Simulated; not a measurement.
# BGeH (singlet): RKS PBE0, RPA-PBE over a scan of the distance B2–H3, cc-pVTZ

Aim: run BGeH (singlet) with these functionals over a scan of the distance B2–H3, and hold them against the top wave-function level at the same points.

The runs use an electronic-structure code, Gaussian basis; cc-pVTZ, all electrons in the functionals, frozen cores in the correlation of double hybrids and RPA.

To be run: RKS PBE0, RPA-PBE, at 0.957 Å; 1.075 Å; 1.188 Å; 1.321 Å; 1.431 Å; 1.628 Å; 1.900 Å; 2.151 Å; 2.568 Å; 3.202 Å; 3.985 Å.

28 further runs of the same task are left out: 2 for a mislabelled method, 1 for a known fault of the program, 22 that didn't finish, 3 set aside as unsound or not needed.

### Step 1. The geometry

The geometry derives from a PBE0/def2-TZVP stationary point (not a proven minimum). One bond is set to the value named and the two fragments are kept rigid. No spin-orbit coupling is included. The filled d shell of Ge may be among the frozen orbitals whatever the setting's name suggests; the logs give the count.

3 atoms, charge 0, spin multiplicity 1.

Atoms are counted from 1 here; the program's logs count them from 0.

Bond lengths: Ge1–B2 1.963 Å, B2–H3 1.188 Å. Angles: Ge1–B2–H3 180.0°.

Coordinates:

```xyz
3

Ge    0.00000    0.00000    1.70449
B     0.00000    0.00000   -0.25832
H     0.00000    0.00000   -1.44617
```

No dispersion term is added.

The geometry shown and the zero of energy belong to the point 1.188 Å. The yardstick, UCCSD(T), and other wave-function levels (R restricted, U unrestricted, valence and pair active spaces) come from earlier runs.

### Step 2. RKS PBE0, 0.957 Å

File in.yaml:

```yaml
crystal:
  periodic: [false, false, false]
  atoms:
    - {symbol: Ge, position_ang: [0.000000, 0.000000, 1.627540]}
    - {symbol: B, position_ang: [0.000000, 0.000000, -0.335270]}
    - {symbol: H, position_ang: [0.000000, 0.000000, -1.292270]}
basis:
  gaussian: {orbitals: cc-pVTZ}
hamiltonian: {xc: {name: PBE0}}
```

Launch:

```sh
$ dft run in.yaml --threads 1 --pin off --events-out ev --progress --plain --max-ram 2393MiB
```

The log of the run:

```text
Functional definition: PBE0
  name "PBE0"
  cite "Adamo & Barone, J. Chem. Phys. 110, 6158 (1999) doi:10.1063/1.478522"
  cite "Perdew, Burke & Ernzerhof, Phys. Rev. Lett. 77, 3865 (1996) doi:10.1103/PhysRevLett.77.3865"
  parent pbe
  parameter a = 0.25
  parameter kappa = 0.804
  parameter beta = 0.06672455060314922
  exchange = (1 - a)*pbe_x(kappa = kappa, mu = beta*pi^2/3) + a*exact_x
  correlation = pbe_c(beta = beta)
686 factors; their error is unknown
mean field evaluation 1: about -57195.5845 eV, gradient 2.9e1 eV
mean field evaluation 2: about -57191.7880 eV, gradient 4.0e1 eV
mean field evaluation 4: about -57198.6110 eV, gradient 1.4e0 eV
mean field evaluation 8: about -57198.8201 eV, gradient 4.1e-2 eV
mean field evaluation 16: about -57198.8201 eV, gradient 2.9e-5 eV
mean field -57198.82008033 eV, -2102.0178671995 hartree, gradient 2.9e-5 eV, S^2 0.000000; 0 other end points of the search recorded, 0 dependent functions left out
reference -57198.82010239 eV, -2102.0178680102 hartree; 19, 19 occupied and 68, 68 virtual orbitals, 686 factors
Total energy: -57198.82010239 eV, -2102.0178680102 hartree
```

It took 1.3 s on 1 thread of Arm Neoverse V2, shared host.

### Step 3. RKS PBE0, 1.075 Å

File in.yaml:

```yaml
crystal:
  periodic: [false, false, false]
  atoms:
    - {symbol: Ge, position_ang: [0.000000, 0.000000, 1.666873]}
    - {symbol: B, position_ang: [0.000000, 0.000000, -0.295937]}
    - {symbol: H, position_ang: [0.000000, 0.000000, -1.370937]}
basis:
  gaussian: {orbitals: cc-pVTZ}
hamiltonian: {xc: {name: PBE0}}
```

Same command.

The log of the run:

```text
Functional definition: PBE0
  name "PBE0"
  cite "Adamo & Barone, J. Chem. Phys. 110, 6158 (1999) doi:10.1063/1.478522"
  cite "Perdew, Burke & Ernzerhof, Phys. Rev. Lett. 77, 3865 (1996) doi:10.1103/PhysRevLett.77.3865"
  parent pbe
  parameter a = 0.25
  parameter kappa = 0.804
  parameter beta = 0.06672455060314922
  exchange = (1 - a)*pbe_x(kappa = kappa, mu = beta*pi^2/3) + a*exact_x
  correlation = pbe_c(beta = beta)
686 factors; their error is unknown
mean field evaluation 1: about -57197.1863 eV, gradient 2.5e1 eV
mean field evaluation 2: about -57194.1996 eV, gradient 3.5e1 eV
mean field evaluation 4: about -57199.4151 eV, gradient 1.2e0 eV
mean field evaluation 8: about -57199.6217 eV, gradient 5.0e-2 eV
mean field -57199.62173818 eV, -2102.0473275819 hartree, gradient 2.8e-5 eV, S^2 0.000000; 0 other end points of the search recorded, 0 dependent functions left out
reference -57199.62176006 eV, -2102.0473283859 hartree; 19, 19 occupied and 68, 68 virtual orbitals, 686 factors
Total energy: -57199.62176006 eV, -2102.0473283859 hartree
```

Wall time 1.2 s (1 thread of Arm Neoverse V2, shared host).

### Step 4. RKS PBE0, 1.188 Å

File in.yaml:

```yaml
crystal:
  periodic: [false, false, false]
  atoms:
    - {symbol: Ge, position_ang: [0.000000, 0.000000, 1.704490]}
    - {symbol: B, position_ang: [0.000000, 0.000000, -0.258320]}
    - {symbol: H, position_ang: [0.000000, 0.000000, -1.446169]}
basis:
  gaussian: {orbitals: cc-pVTZ}
hamiltonian: {xc: {name: PBE0}}
```

The command is unchanged.

The log of the run:

```text
Functional definition: PBE0
  name "PBE0"
  cite "Adamo & Barone, J. Chem. Phys. 110, 6158 (1999) doi:10.1063/1.478522"
  cite "Perdew, Burke & Ernzerhof, Phys. Rev. Lett. 77, 3865 (1996) doi:10.1103/PhysRevLett.77.3865"
  parent pbe
  parameter a = 0.25
  parameter kappa = 0.804
  parameter beta = 0.06672455060314922
  exchange = (1 - a)*pbe_x(kappa = kappa, mu = beta*pi^2/3) + a*exact_x
  correlation = pbe_c(beta = beta)
686 factors; their error is unknown
mean field evaluation 1: about -57197.8852 eV, gradient 2.2e1 eV
mean field evaluation 2: about -57195.4751 eV, gradient 3.1e1 eV
mean field evaluation 4: about -57199.6045 eV, gradient 9.6e-1 eV
mean field evaluation 8: about -57199.8108 eV, gradient 5.4e-2 eV
mean field -57199.81084747 eV, -2102.0542772202 hartree, gradient 7.5e-5 eV, S^2 0.000000; 0 other end points of the search recorded, 0 dependent functions left out
reference -57199.81086940 eV, -2102.0542780263 hartree; 19, 19 occupied and 68, 68 virtual orbitals, 686 factors
Total energy: -57199.81086940 eV, -2102.0542780263 hartree
```

It took 1.2 s on 1 thread of Arm Neoverse V2, shared host.

### Step 5. RKS PBE0, 1.321 Å

File in.yaml:

```yaml
crystal:
  periodic: [false, false, false]
  atoms:
    - {symbol: Ge, position_ang: [0.000000, 0.000000, 1.748873]}
    - {symbol: B, position_ang: [0.000000, 0.000000, -0.213937]}
    - {symbol: H, position_ang: [0.000000, 0.000000, -1.534937]}
basis:
  gaussian: {orbitals: cc-pVTZ}
hamiltonian: {xc: {name: PBE0}}
```

Same command.

The log of the run:

```text
Functional definition: PBE0
  name "PBE0"
  cite "Adamo & Barone, J. Chem. Phys. 110, 6158 (1999) doi:10.1063/1.478522"
  cite "Perdew, Burke & Ernzerhof, Phys. Rev. Lett. 77, 3865 (1996) doi:10.1103/PhysRevLett.77.3865"
  parent pbe
  parameter a = 0.25
  parameter kappa = 0.804
  parameter beta = 0.06672455060314922
  exchange = (1 - a)*pbe_x(kappa = kappa, mu = beta*pi^2/3) + a*exact_x
  correlation = pbe_c(beta = beta)
686 factors; their error is unknown
mean field evaluation 1: about -57198.0968 eV, gradient 2.0e1 eV
mean field evaluation 2: about -57196.1627 eV, gradient 2.8e1 eV
mean field evaluation 4: about -57199.4260 eV, gradient 7.9e-1 eV
mean field evaluation 8: about -57199.6325 eV, gradient 5.5e-2 eV
mean field -57199.63247631 eV, -2102.0477222010 hartree, gradient 5.4e-5 eV, S^2 0.000000; 0 other end points of the search recorded, 0 dependent functions left out
reference -57199.63249854 eV, -2102.0477230179 hartree; 19, 19 occupied and 68, 68 virtual orbitals, 686 factors
Total energy: -57199.63249854 eV, -2102.0477230179 hartree
```

It took 1.2 s on 1 thread of Arm Neoverse V2, shared host.

From 1.188 Å: +0.178 eV.

### Step 6. RKS PBE0, 1.431 Å

File in.yaml:

```yaml
crystal:
  periodic: [false, false, false]
  atoms:
    - {symbol: Ge, position_ang: [0.000000, 0.000000, 1.785540]}
    - {symbol: B, position_ang: [0.000000, 0.000000, -0.177270]}
    - {symbol: H, position_ang: [0.000000, 0.000000, -1.608270]}
basis:
  gaussian: {orbitals: cc-pVTZ}
hamiltonian: {xc: {name: PBE0}}
```

Same command.

The log of the run:

```text
Functional definition: PBE0
  name "PBE0"
  cite "Adamo & Barone, J. Chem. Phys. 110, 6158 (1999) doi:10.1063/1.478522"
  cite "Perdew, Burke & Ernzerhof, Phys. Rev. Lett. 77, 3865 (1996) doi:10.1103/PhysRevLett.77.3865"
  parent pbe
  parameter a = 0.25
  parameter kappa = 0.804
  parameter beta = 0.06672455060314922
  exchange = (1 - a)*pbe_x(kappa = kappa, mu = beta*pi^2/3) + a*exact_x
  correlation = pbe_c(beta = beta)
686 factors; their error is unknown
mean field evaluation 1: about -57197.9825 eV, gradient 1.8e1 eV
mean field evaluation 2: about -57196.3105 eV, gradient 2.6e1 eV
mean field evaluation 4: about -57199.1021 eV, gradient 6.9e-1 eV
mean field evaluation 8: about -57199.3084 eV, gradient 5.4e-2 eV
mean field -57199.30840306 eV, -2102.0358127289 hartree, gradient 4.9e-5 eV, S^2 0.000000; 0 other end points of the search recorded, 0 dependent functions left out
reference -57199.30842550 eV, -2102.0358135535 hartree; 19, 19 occupied and 68, 68 virtual orbitals, 686 factors
Total energy: -57199.30842550 eV, -2102.0358135535 hartree
```

Wall time 1.2 s (1 thread of Arm Neoverse V2, shared host).

From 1.188 Å: +0.502 eV.

### Step 7. RKS PBE0, 1.628 Å

File in.yaml:

```yaml
crystal:
  periodic: [false, false, false]
  atoms:
    - {symbol: Ge, position_ang: [0.000000, 0.000000, 1.851207]}
    - {symbol: B, position_ang: [0.000000, 0.000000, -0.111603]}
    - {symbol: H, position_ang: [0.000000, 0.000000, -1.739603]}
basis:
  gaussian: {orbitals: cc-pVTZ}
hamiltonian: {xc: {name: PBE0}}
```

Same command.

The log of the run:

```text
Functional definition: PBE0
  name "PBE0"
  cite "Adamo & Barone, J. Chem. Phys. 110, 6158 (1999) doi:10.1063/1.478522"
  cite "Perdew, Burke & Ernzerhof, Phys. Rev. Lett. 77, 3865 (1996) doi:10.1103/PhysRevLett.77.3865"
  parent pbe
  parameter a = 0.25
  parameter kappa = 0.804
  parameter beta = 0.06672455060314922
  exchange = (1 - a)*pbe_x(kappa = kappa, mu = beta*pi^2/3) + a*exact_x
  correlation = pbe_c(beta = beta)
686 factors; their error is unknown
mean field evaluation 1: about -57197.4606 eV, gradient 1.7e1 eV
mean field evaluation 2: about -57196.0540 eV, gradient 2.4e1 eV
mean field evaluation 4: about -57198.3533 eV, gradient 5.1e-1 eV
mean field evaluation 8: about -57198.5602 eV, gradient 5.7e-2 eV
mean field -57198.56016618 eV, -2102.0083155305 hartree, gradient 7.6e-5 eV, S^2 0.000000; 0 other end points of the search recorded, 0 dependent functions left out
reference -57198.56018875 eV, -2102.0083163599 hartree; 19, 19 occupied and 68, 68 virtual orbitals, 686 factors
Total energy: -57198.56018875 eV, -2102.0083163599 hartree
```

It took 1.2 s on 1 thread of Arm Neoverse V2, shared host.

From 1.188 Å: +1.251 eV.

### Step 8. RKS PBE0, 1.900 Å

File in.yaml:

```yaml
crystal:
  periodic: [false, false, false]
  atoms:
    - {symbol: Ge, position_ang: [0.000000, 0.000000, 1.941873]}
    - {symbol: B, position_ang: [0.000000, 0.000000, -0.020937]}
    - {symbol: H, position_ang: [0.000000, 0.000000, -1.920937]}
basis:
  gaussian: {orbitals: cc-pVTZ}
hamiltonian: {xc: {name: PBE0}}
```

Launched as before.

The log of the run:

```text
Functional definition: PBE0
  name "PBE0"
  cite "Adamo & Barone, J. Chem. Phys. 110, 6158 (1999) doi:10.1063/1.478522"
  cite "Perdew, Burke & Ernzerhof, Phys. Rev. Lett. 77, 3865 (1996) doi:10.1103/PhysRevLett.77.3865"
  parent pbe
  parameter a = 0.25
  parameter kappa = 0.804
  parameter beta = 0.06672455060314922
  exchange = (1 - a)*pbe_x(kappa = kappa, mu = beta*pi^2/3) + a*exact_x
  correlation = pbe_c(beta = beta)
686 factors; their error is unknown
mean field evaluation 1: about -57196.5241 eV, gradient 1.5e1 eV
mean field evaluation 2: about -57195.2342 eV, gradient 2.2e1 eV
mean field evaluation 4: about -57197.2723 eV, gradient 3.6e-1 eV
mean field evaluation 8: about -57197.4787 eV, gradient 3.7e-1 eV
mean field evaluation 16: about -57197.4789 eV, gradient 4.6e-5 eV
mean field -57197.47885317 eV, -2101.9685780104 hartree, gradient 4.6e-5 eV, S^2 0.000000; 0 other end points of the search recorded, 0 dependent functions left out
reference -57197.47887553 eV, -2101.9685788319 hartree; 19, 19 occupied and 68, 68 virtual orbitals, 686 factors
Total energy: -57197.47887553 eV, -2101.9685788319 hartree
```

Wall time 1.3 s (1 thread of Arm Neoverse V2, shared host).

From 1.188 Å: +2.332 eV.

### Step 9. RKS PBE0, 2.151 Å

File in.yaml:

```yaml
crystal:
  periodic: [false, false, false]
  atoms:
    - {symbol: Ge, position_ang: [0.000000, 0.000000, -2.025540]}
    - {symbol: B, position_ang: [0.000000, 0.000000, -0.062730]}
    - {symbol: H, position_ang: [0.000000, 0.000000, 2.088270]}
basis:
  gaussian: {orbitals: cc-pVTZ}
hamiltonian: {xc: {name: PBE0}}
```

Launched as before.

The log of the run:

```text
Functional definition: PBE0
  name "PBE0"
  cite "Adamo & Barone, J. Chem. Phys. 110, 6158 (1999) doi:10.1063/1.478522"
  cite "Perdew, Burke & Ernzerhof, Phys. Rev. Lett. 77, 3865 (1996) doi:10.1103/PhysRevLett.77.3865"
  parent pbe
  parameter a = 0.25
  parameter kappa = 0.804
  parameter beta = 0.06672455060314922
  exchange = (1 - a)*pbe_x(kappa = kappa, mu = beta*pi^2/3) + a*exact_x
  correlation = pbe_c(beta = beta)
686 factors; their error is unknown
mean field evaluation 1: about -57195.6725 eV, gradient 1.5e1 eV
mean field evaluation 2: about -57194.4104 eV, gradient 2.2e1 eV
mean field evaluation 4: about -57196.3747 eV, gradient 1.2e0 eV
mean field evaluation 8: about -57196.5891 eV, gradient 1.4e-1 eV
mean field -57196.58917654 eV, -2101.9358829973 hartree, gradient 4.4e-5 eV, S^2 0.000000; 0 other end points of the search recorded, 0 dependent functions left out
reference -57196.58919872 eV, -2101.9358838123 hartree; 19, 19 occupied and 68, 68 virtual orbitals, 686 factors
Total energy: -57196.58919872 eV, -2101.9358838123 hartree
```

Wall time 1.2 s (1 thread of Arm Neoverse V2, shared host).

From 1.188 Å: +3.222 eV.

### Step 10. RKS PBE0, 2.568 Å

File in.yaml:

```yaml
crystal:
  periodic: [false, false, false]
  atoms:
    - {symbol: Ge, position_ang: [0.000000, 0.000000, -2.164540]}
    - {symbol: B, position_ang: [0.000000, 0.000000, -0.201730]}
    - {symbol: H, position_ang: [0.000000, 0.000000, 2.366270]}
basis:
  gaussian: {orbitals: cc-pVTZ}
hamiltonian: {xc: {name: PBE0}}
```

The command is unchanged.

The log of the run:

```text
Functional definition: PBE0
  name "PBE0"
  cite "Adamo & Barone, J. Chem. Phys. 110, 6158 (1999) doi:10.1063/1.478522"
  cite "Perdew, Burke & Ernzerhof, Phys. Rev. Lett. 77, 3865 (1996) doi:10.1103/PhysRevLett.77.3865"
  parent pbe
  parameter a = 0.25
  parameter kappa = 0.804
  parameter beta = 0.06672455060314922
  exchange = (1 - a)*pbe_x(kappa = kappa, mu = beta*pi^2/3) + a*exact_x
  correlation = pbe_c(beta = beta)
686 factors; their error is unknown
mean field evaluation 1: about -57194.3916 eV, gradient 1.5e1 eV
mean field evaluation 2: about -57192.9203 eV, gradient 2.3e1 eV
mean field evaluation 4: about -57195.2227 eV, gradient 6.6e-1 eV
mean field evaluation 8: about -57195.4297 eV, gradient 3.5e-1 eV
mean field -57195.42980397 eV, -2101.8932768410 hartree, gradient 6.4e-5 eV, S^2 0.000000; 0 other end points of the search recorded, 0 dependent functions left out
reference -57195.42982677 eV, -2101.8932776792 hartree; 19, 19 occupied and 68, 68 virtual orbitals, 686 factors
Total energy: -57195.42982677 eV, -2101.8932776792 hartree
```

Run time: 1.2 s. Hardware: 1 thread of Arm Neoverse V2, shared host.

From 1.188 Å: +4.381 eV.

### Step 11. RKS PBE0, 3.202 Å

File in.yaml:

```yaml
crystal:
  periodic: [false, false, false]
  atoms:
    - {symbol: Ge, position_ang: [0.000000, 0.000000, -2.375873]}
    - {symbol: B, position_ang: [0.000000, 0.000000, -0.413063]}
    - {symbol: H, position_ang: [0.000000, 0.000000, 2.788937]}
basis:
  gaussian: {orbitals: cc-pVTZ}
hamiltonian: {xc: {name: PBE0}}
```

Same command.

The log of the run:

```text
Functional definition: PBE0
  name "PBE0"
  cite "Adamo & Barone, J. Chem. Phys. 110, 6158 (1999) doi:10.1063/1.478522"
  cite "Perdew, Burke & Ernzerhof, Phys. Rev. Lett. 77, 3865 (1996) doi:10.1103/PhysRevLett.77.3865"
  parent pbe
  parameter a = 0.25
  parameter kappa = 0.804
  parameter beta = 0.06672455060314922
  exchange = (1 - a)*pbe_x(kappa = kappa, mu = beta*pi^2/3) + a*exact_x
  correlation = pbe_c(beta = beta)
686 factors; their error is unknown
mean field evaluation 1: about -57192.2247 eV, gradient 1.8e1 eV
mean field evaluation 2: about -57173.2190 eV, gradient 5.4e1 eV
mean field evaluation 4: about -57191.6765 eV, gradient 1.7e1 eV
mean field evaluation 8: about -57194.3153 eV, gradient 3.4e-1 eV
mean field evaluation 16: about -57191.7227 eV, gradient 1.6e1 eV
mean field -57194.31540306 eV, -2101.8523233632 hartree, gradient 1.3e-5 eV, S^2 0.000000; 1 other end points of the search recorded, 0 dependent functions left out
reference -57194.31542743 eV, -2101.8523242585 hartree; 19, 19 occupied and 68, 68 virtual orbitals, 686 factors
Total energy: -57194.31542743 eV, -2101.8523242585 hartree
```

Run time: 1.8 s. Hardware: 1 thread of Arm Neoverse V2, shared host.

From 1.188 Å: +5.495 eV.

### Step 12. RKS PBE0, 3.985 Å

File in.yaml:

```yaml
crystal:
  periodic: [false, false, false]
  atoms:
    - {symbol: Ge, position_ang: [0.000000, 0.000000, -2.636873]}
    - {symbol: B, position_ang: [0.000000, 0.000000, -0.674063]}
    - {symbol: H, position_ang: [0.000000, 0.000000, 3.310937]}
basis:
  gaussian: {orbitals: cc-pVTZ}
hamiltonian: {xc: {name: PBE0}}
```

Same command.

The log of the run, cut to the lines that bear on the results:

```text
Functional definition: PBE0
  name "PBE0"
  cite "Adamo & Barone, J. Chem. Phys. 110, 6158 (1999) doi:10.1063/1.478522"
  cite "Perdew, Burke & Ernzerhof, Phys. Rev. Lett. 77, 3865 (1996) doi:10.1103/PhysRevLett.77.3865"
  parent pbe
[...]
686 factors; their error is unknown
[...]
mean field -57193.61898245 eV, -2101.8267303776 hartree, gradient 3.3e-6 eV, S^2 0.000000; 5 other end points of the search recorded, 0 dependent functions left out
reference -57193.61900815 eV, -2101.8267313223 hartree; 19, 19 occupied and 68, 68 virtual orbitals, 686 factors
Total energy: -57193.61900815 eV, -2101.8267313223 hartree
```

Wall time 6.5 s (1 thread of Arm Neoverse V2, shared host).

From 1.188 Å: +6.192 eV.

### Step 13. RPA-PBE, 0.957 Å

File in.yaml:

```yaml
crystal:
  periodic: [false, false, false]
  atoms:
    - {symbol: Ge, position_ang: [0.000000, 0.000000, 1.627540]}
    - {symbol: B, position_ang: [0.000000, 0.000000, -0.335270]}
    - {symbol: H, position_ang: [0.000000, 0.000000, -1.292270]}
basis:
  gaussian: {orbitals: cc-pVTZ}
magnetization: {spin_polarized: true, initial_magnetization: 0}
hamiltonian: {xc: {name: PBE}}
correlation: {method: rpa, electrons: outside_noble_gas}
```

Launched as before.

The log of the run, cut to the lines that bear on the results:

```text
Functional definition: PBE
  name "PBE"
  cite "Perdew, Burke & Ernzerhof, Phys. Rev. Lett. 77, 3865 (1996) doi:10.1103/PhysRevLett.77.3865"
  parent pbe
[...]
535 factors; integrals over basis functions are off by at most 1.6e-3 eV
[...]
mean field -57197.94700095 eV, -2101.9857821240 hartree, gradient 2.5e-6 eV, S^2 1.005173; 11 other end points of the search recorded, 0 dependent functions left out
15 core orbitals not correlated: weight in the atoms' cores, before any rotation towards them, 0.999 or more for the frozen orbitals, at most 0.000 for the correlated occupied ones
reference -57158.03885198 eV, -2100.5191847000 hartree; 4, 4 occupied and 68, 68 virtual orbitals, 535 factors
Total energy: -57166.81754088 eV, -2100.8417955665 hartree
```

It took 19 s on 1 thread of Arm Neoverse V2, shared host.

From the report: ⟨S²⟩ of the determinant 1.005 (pure singlet: 0.00). The determinant is far from a pure spin state, so its energy mixes those of several spin states (harmless only where they are near-degenerate, as at dissociation).

### Step 14. RPA-PBE, 1.075 Å

File in.yaml:

```yaml
crystal:
  periodic: [false, false, false]
  atoms:
    - {symbol: Ge, position_ang: [0.000000, 0.000000, 1.666873]}
    - {symbol: B, position_ang: [0.000000, 0.000000, -0.295937]}
    - {symbol: H, position_ang: [0.000000, 0.000000, -1.370937]}
basis:
  gaussian: {orbitals: cc-pVTZ}
magnetization: {spin_polarized: true, initial_magnetization: 0}
hamiltonian: {xc: {name: PBE}}
correlation: {method: rpa, electrons: outside_noble_gas}
```

Same command.

The log of the run, cut to the lines that bear on the results:

```text
Functional definition: PBE
  name "PBE"
  cite "Perdew, Burke & Ernzerhof, Phys. Rev. Lett. 77, 3865 (1996) doi:10.1103/PhysRevLett.77.3865"
  parent pbe
[...]
537 factors; integrals over basis functions are off by at most 1.5e-3 eV
[...]
mean field -57198.76073978 eV, -2102.0156864745 hartree, gradient 2.6e-6 eV, S^2 1.005215; 11 other end points of the search recorded, 0 dependent functions left out
15 core orbitals not correlated: weight in the atoms' cores, before any rotation towards them, 0.999 or more for the frozen orbitals, at most 0.000 for the correlated occupied ones
reference -57158.82939593 eV, -2100.5482366545 hartree; 4, 4 occupied and 68, 68 virtual orbitals, 537 factors
Total energy: -57167.62030729 eV, -2100.8712966880 hartree
```

It took 18 s on 1 thread of Arm Neoverse V2, shared host.

From the report: ⟨S²⟩ of the determinant 1.005 (pure singlet: 0.00). The determinant is far from a pure spin state, so its energy mixes those of several spin states (harmless only where they are near-degenerate, as at dissociation).

(Part 1 of 2 ends here.)
